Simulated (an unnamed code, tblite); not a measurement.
# The cluster Mo₃H₃Se₉: charged states by level of theory

Aim: the energy of removing and adding an electron for the cluster Mo₃H₃Se₉, by energy differences, and how well orbital energies stand in for it.

Computed with the unnamed code, Gaussian basis. Level: as each input shows.

Levels to be run: charge +1 singlet, at the geometry of the doublet (PBE0-D4/def2-TZVP, PBE-D4/def2-TZVP, r2SCAN-D4/def2-TZVP, HF/def2-TZVP, B3LYP-D4/def2-TZVP, PBE-QIDH/def2-TZVP); charge +1 singlet, relaxed (PBE0-D4/def2-TZVP, PBE-D4/def2-TZVP); charge -1 singlet, at the geometry of the doublet (PBE0-D4/def2-TZVP, PBE-D4/def2-TZVP, r2SCAN-D4/def2-TZVP, HF/def2-TZVP, B3LYP-D4/def2-TZVP, PBE-QIDH/def2-TZVP); charge +1 triplet, at the geometry of the doublet (PBE0-D4/def2-TZVP, PBE-D4/def2-TZVP, r2SCAN-D4/def2-TZVP); charge -1 triplet, at the geometry of the doublet (PBE0-D4/def2-TZVP, PBE-D4/def2-TZVP, r2SCAN-D4/def2-TZVP); the starting doublet's energies come from earlier runs.

6 further runs of the same task are left out: 2 for a known fault of the program, 2 that didn't finish, 2 set aside as unsound or not needed.

## Step 1: The relaxed structure

The doublet was relaxed beforehand with PBE-D4/def2-SVP.

15 atoms, charge 0, spin multiplicity 2.

Atoms are counted from 1 here; the program's logs count them from 0.

Bond lengths: Mo1–Se4 2.699 Å, Mo1–Se5 2.436 Å, Mo1–Se6 2.458 Å, Mo1–Se7 2.375 Å, Mo1–Se10 2.540 Å, Mo2–Se7 2.516 Å, Mo2–Se8 2.294 Å, Mo2–Se9 2.694 Å, Mo2–Se10 2.445 Å, Mo2–Se11 2.532 Å, Mo3–Se5 2.407 Å, Mo3–Se9 2.317 Å, Mo3–Se10 2.487 Å, Mo3–Se12 2.462 Å, Se4–Se6 2.383 Å, Se4–H13 1.498 Å, Se11–H14 1.497 Å, Se12–H15 1.491 Å. Angles: Se4–Mo1–Se5 92.4°, Se4–Mo1–Se6 54.8°, Se4–Mo1–Se7 91.2°, Se4–Mo1–Se10 145.7°, Se5–Mo1–Se6 119.7°, Se5–Mo1–Se7 108.0°, Se5–Mo1–Se10 106.7°, Se6–Mo1–Se7 120.0°, Se6–Mo1–Se10 90.8°, Se7–Mo1–Se10 108.9°, Se7–Mo2–Se8 98.3°, Se7–Mo2–Se9 85.5°, Se7–Mo2–Se10 107.4°, Se7–Mo2–Se11 143.8°, Se8–Mo2–Se9 159.9°, Se8–Mo2–Se10 99.0°, Se8–Mo2–Se11 85.2°, Se9–Mo2–Se10 98.7° and more.

As a file:

```xyz
15
charge 0, multiplicity 2
Mo   -1.1014   -0.9249   -0.1163
Mo   -0.4123    1.8368   -0.5516
Mo    1.2930   -0.1983    0.9099
Se   -3.2063   -2.6112   -0.0260
Se   -0.1079   -1.8956    1.8852
Se   -1.8206   -2.3914   -1.9526
Se   -2.4690    0.8977    0.5532
Se   -1.4011    2.6455   -2.4573
Se    0.6741    1.7967    1.9137
Se    0.8167   -0.0390   -1.5257
Se    1.0696    3.8838   -0.7065
Se    3.6841   -0.7839    0.9009
H    -2.5360   -3.8180    0.5569
H     1.9821    3.6684    0.4608
H     3.5350   -2.0667    0.1556
```

Mo takes a core potential in the def2 sets. No spin-orbit coupling is included.

## Step 2: Charge +1 singlet at the fixed geometry, PBE0-D4/def2-TZVP

The input, in.yaml:

```yaml
crystal:
  periodic: [false, false, false]
  atoms:
    - {symbol: Mo, position_ang: [-1.101443, -0.924889, -0.116335]}
    - {symbol: Mo, position_ang: [-0.412345, 1.836833, -0.551570]}
    - {symbol: Mo, position_ang: [1.292986, -0.198278, 0.909911]}
    - {symbol: Se, position_ang: [-3.206251, -2.611179, -0.026031]}
    - {symbol: Se, position_ang: [-0.107890, -1.895570, 1.885226]}
    - {symbol: Se, position_ang: [-1.820585, -2.391387, -1.952628]}
    - {symbol: Se, position_ang: [-2.469038, 0.897653, 0.553153]}
    - {symbol: Se, position_ang: [-1.401080, 2.645499, -2.457345]}
    - {symbol: Se, position_ang: [0.674129, 1.796691, 1.913710]}
    - {symbol: Se, position_ang: [0.816725, -0.038992, -1.525707]}
    - {symbol: Se, position_ang: [1.069573, 3.883761, -0.706537]}
    - {symbol: Se, position_ang: [3.684088, -0.783935, 0.900905]}
    - {symbol: H, position_ang: [-2.535952, -3.817967, 0.556904]}
    - {symbol: H, position_ang: [1.982067, 3.668416, 0.460752]}
    - {symbol: H, position_ang: [3.535005, -2.066658, 0.155592]}
basis:
  gaussian: {orbitals: def2-TZVP, fitting: {mean_field: def2-universal-jkfit}}
total_charge: 1
hamiltonian: {xc: pbe0, dispersion: d4}
scf: {omitted_lower_state_checks: [starts]}
output: {orbitals: {seedname: orbitals}}
```

Run with:

```sh
$ dft run in.yaml --threads 2 --pin off --events-out ev --progress --plain --max-ram 32768MiB --backend cuda --devices 0, --max-vram 18GiB
```

Log, shortened:

```text
Functional definition: PBE0
  name "PBE0"
  cite "Adamo & Barone, J. Chem. Phys. 110, 6158 (1999) doi:10.1063/1.478522"
  cite "Perdew, Burke & Ernzerhof, Phys. Rev. Lett. 77, 3865 (1996) doi:10.1103/PhysRevLett.77.3865"
  parent pbe
[...]
3213 factors; integrals over basis functions are off by at most 1.2e0 eV
[...]
mean field -593701.65431560 eV, -21818.1333706634 hartree, gradient 2.9e-5 eV, S^2 0.000000; 0 other end points of the search recorded, 0 dependent functions left out
reference -593701.65436561 eV, -21818.1333725010 hartree; 175, 175 occupied and 395, 395 virtual orbitals, 3213 factors
Total energy: -593703.15389874 eV, -21818.1884793272 hartree
Checks for a lower state left out: starts
```

Wall time 6 s (1 × H100 (card shared with other runs) with 2 threads of AMD EPYC 7R13, shared host); peak host memory 1.1 GiB.

HOMO -10.14 eV, LUMO -7.98 eV.

## Step 3: Charge +1 singlet at the fixed geometry, PBE-D4/def2-TZVP

start.molden holds the orbitals of an earlier run on this state, given as this run's starting guess.

Edit in.yaml of step 2 so:

```diff
@@ -19,5 +19,5 @@
 basis:
-  gaussian: {orbitals: def2-TZVP, fitting: {mean_field: def2-universal-jkfit}}
+  gaussian: {orbitals: def2-TZVP, fitting: {mean_field: def2-universal-jkfit}, initial_orbitals: start.molden}
 total_charge: 1
-hamiltonian: {xc: pbe0, dispersion: d4}
+hamiltonian: {xc: pbe, dispersion: d4}
 scf: {omitted_lower_state_checks: [starts]}
```

Launched as before.

Log, shortened:

```text
Functional definition: PBE
  name "PBE"
  cite "Perdew, Burke & Ernzerhof, Phys. Rev. Lett. 77, 3865 (1996) doi:10.1103/PhysRevLett.77.3865"
  parent pbe
[...]
3213 factors; integrals over basis functions are off by at most 1.2e0 eV
[...]
mean field -593688.71705539 eV, -21817.6579351196 hartree, gradient 2.4e-5 eV, S^2 0.000000; 0 other end points of the search recorded, 0 dependent functions left out
reference -593688.71712223 eV, -21817.6579375763 hartree; 175, 175 occupied and 395, 395 virtual orbitals, 3213 factors
Total energy: -593690.39094202 eV, -21817.7194493189 hartree
Checks for a lower state left out: starts
```

It took 4 s on 1 × H100 (card shared with other runs) with 2 threads of AMD EPYC 7R13, shared host; peak host memory 1.1 GiB.

From the report: HOMO -9.24 eV, LUMO -8.36 eV.

## Step 4: Charge +1 singlet at the fixed geometry, r2SCAN-D4/def2-TZVP

Edit in.yaml of step 3 so:

```diff
@@ -21,3 +21,3 @@
 total_charge: 1
-hamiltonian: {xc: pbe, dispersion: d4}
+hamiltonian: {xc: r2scan, dispersion: d4}
 scf: {omitted_lower_state_checks: [starts]}
```

Launched as before.

Log, shortened:

```text
Functional definition: r2SCAN
  name "r2SCAN"
  cite "Furness, Kaplan, Ning, Perdew & Sun, J. Phys. Chem. Lett. 11, 8208 (2020) doi:10.1021/acs.jpclett.0c02405"
  cite "Furness, Kaplan, Ning, Perdew & Sun, J. Phys. Chem. Lett. 11, 9248 (2020) doi:10.1021/acs.jpclett.0c03077"
  parent r2scan
[...]
3213 factors; integrals over basis functions are off by at most 1.2e0 eV
[...]
mean field -593774.04175092 eV, -21820.7935598454 hartree, gradient 4.1e-5 eV, S^2 0.000000; 0 other end points of the search recorded, 0 dependent functions left out
reference -593774.04177027 eV, -21820.7935605565 hartree; 175, 175 occupied and 395, 395 virtual orbitals, 3213 factors
Total energy: -593774.43237739 eV, -21820.8079151034 hartree
Checks for a lower state left out: starts
```

It took 6 s on 1 × H100 (card shared with other runs) with 2 threads of AMD EPYC 7R13, shared host; peak host memory 1.1 GiB.

HOMO -9.49 eV, LUMO -8.51 eV.

## Step 5: Charge +1 singlet at the fixed geometry, HF/def2-TZVP

Edit in.yaml of step 4 so:

```diff
@@ -21,3 +21,3 @@
 total_charge: 1
-hamiltonian: {xc: r2scan, dispersion: d4}
+hamiltonian: {xc: hf}
 scf: {omitted_lower_state_checks: [starts]}
```

Launched as before.

Log, shortened:

```text
Functional definition: HF
  name "HF"
  cite "Fock, Z. Phys. 61, 126 (1930) doi:10.1007/BF01340294"
  parent pbe
[...]
3213 factors; integrals over basis functions are off by at most 1.2e0 eV
[...]
mean field -593287.93482860 eV, -21802.9294599451 hartree, gradient 2.0e-5 eV, S^2 0.000000; 0 other end points of the search recorded, 0 dependent functions left out
reference -593287.93482860 eV, -21802.9294599451 hartree; 175, 175 occupied and 395, 395 virtual orbitals, 3213 factors
Total energy: -593287.93482860 eV, -21802.9294599451 hartree
Checks for a lower state left out: starts
```

Run time: 8.5 s. Hardware: 1 × H100 (card shared with other runs) with 2 threads of AMD EPYC 7R13, shared host; peak host memory 1 GiB.

Report: HOMO -12.20 eV, LUMO -5.54 eV.

## Step 6: Charge +1 singlet at the fixed geometry, B3LYP-D4/def2-TZVP

Edit in.yaml of step 5 so:

```diff
@@ -21,3 +21,3 @@
 total_charge: 1
-hamiltonian: {xc: hf}
+hamiltonian: {xc: {name: B3LYP}, dispersion: d4}
 scf: {omitted_lower_state_checks: [starts]}
```

The command is unchanged.

Log, shortened:

```text
Functional definition: B3LYP
  name "B3LYP"
  cite "Stephens, Devlin, Chabalowski & Frisch, J. Phys. Chem. 98, 11623 (1994) doi:10.1021/j100096a001"
  cite "Becke, Phys. Rev. A 38, 3098 (1988) doi:10.1103/PhysRevA.38.3098"
  cite "Lee, Yang & Parr, Phys. Rev. B 37, 785 (1988) doi:10.1103/PhysRevB.37.785"
  cite "Vosko, Wilk & Nusair, Can. J. Phys. 58, 1200 (1980) doi:10.1139/p80-159"
[...]
3213 factors; integrals over basis functions are off by at most 1.2e0 eV
[...]
mean field -593781.26705496 eV, -21821.0590848713 hartree, gradient 1.5e-5 eV, S^2 0.000000; 0 other end points of the search recorded, 0 dependent functions left out
reference -593781.26745916 eV, -21821.0590997253 hartree; 175, 175 occupied and 395, 395 virtual orbitals, 3213 factors
Total energy: -593784.04655578 eV, -21821.1612296423 hartree
Checks for a lower state left out: starts
```

It took 8.5 s on 1 × H100 (card shared with other runs) with 2 threads of AMD EPYC 7R13, shared host; peak host memory 1.1 GiB.

HOMO -9.94 eV, LUMO -8.05 eV.

## Step 7: Charge +1 singlet at the fixed geometry, PBE-QIDH/def2-TZVP

Edit in.yaml of step 6 so:

```diff
@@ -21,4 +21,3 @@
 total_charge: 1
-hamiltonian: {xc: {name: B3LYP}, dispersion: d4}
+hamiltonian: {xc: {name: PBE-QIDH}}
 scf: {omitted_lower_state_checks: [starts]}
-output: {orbitals: {seedname: orbitals}}
```

The command is unchanged.

Log, shortened:

```text
Functional definition: PBE-QIDH
  name "PBE-QIDH"
  cite "Brémond, Sancho-García, Pérez-Jiménez & Adamo, J. Chem. Phys. 141, 031101 (2014) doi:10.1063/1.4890314"
  cite "Perdew, Burke & Ernzerhof, Phys. Rev. Lett. 77, 3865 (1996) doi:10.1103/PhysRevLett.77.3865"
[...]
3213 factors; integrals over basis functions are off by at most 1.2e0 eV
[...]
81 core orbitals not correlated: weight in the atoms' cores, before any rotation towards them, 1.000 or more for the frozen orbitals, at most 0.000 for the correlated occupied ones
reference -593574.23064436 eV, -21813.4506371161 hartree; 94, 94 occupied and 395, 395 virtual orbitals, 3213 factors
second order -134.80095601 eV of doubles, -0.00000000 eV of singles
Total energy: -593619.16429636 eV, -21815.1019183702 hartree
Checks for a lower state left out: starts
```

It took 11 s on 1 × H100 (card shared with other runs) with 2 threads of AMD EPYC 7R13, shared host; peak host memory 4 GiB.

 Doubts: restricted state is unstable towards broken spin symmetry.

## Step 8: Vertical ionisation energy

Charged state less starting state, doublet to singlet; the starting state's energies are those of its earlier runs.

| level | vertical ionisation energy (eV) | time |
| --- | --- | --- |
| HF/def2-TZVP† | +9.05 | 25 s |
| PBE-D4/def2-TZVP | +6.60 | 13 s |
| r2SCAN-D4/def2-TZVP | +6.79 | 19 s |
| B3LYP-D4/def2-TZVP | +6.83 | 24 s |
| PBE0-D4/def2-TZVP | +6.90 | 24 s |
| PBE-QIDH/def2-TZVP† | +5.17 | 43 s |

Times add the two runs; a level without a time comes out of a correlated run. † marks a level with a doubtful state (flagged, unstable, out of aufbau order, or strongly spin-contaminated); such levels are left out of the summary.

Beside −ε(HOMO) of the starting state (over both spins):

```
              level  −ε(HOMO) (eV)  by difference (eV)  mismatch (eV)
   PBE-D4/def2-TZVP           4.80                6.60          -1.80
r2SCAN-D4/def2-TZVP           5.07                6.79          -1.73
 B3LYP-D4/def2-TZVP           5.55                6.83          -1.29
  PBE0-D4/def2-TZVP           5.77                6.90          -1.13
```

(Part 1 of 3 ends here.)
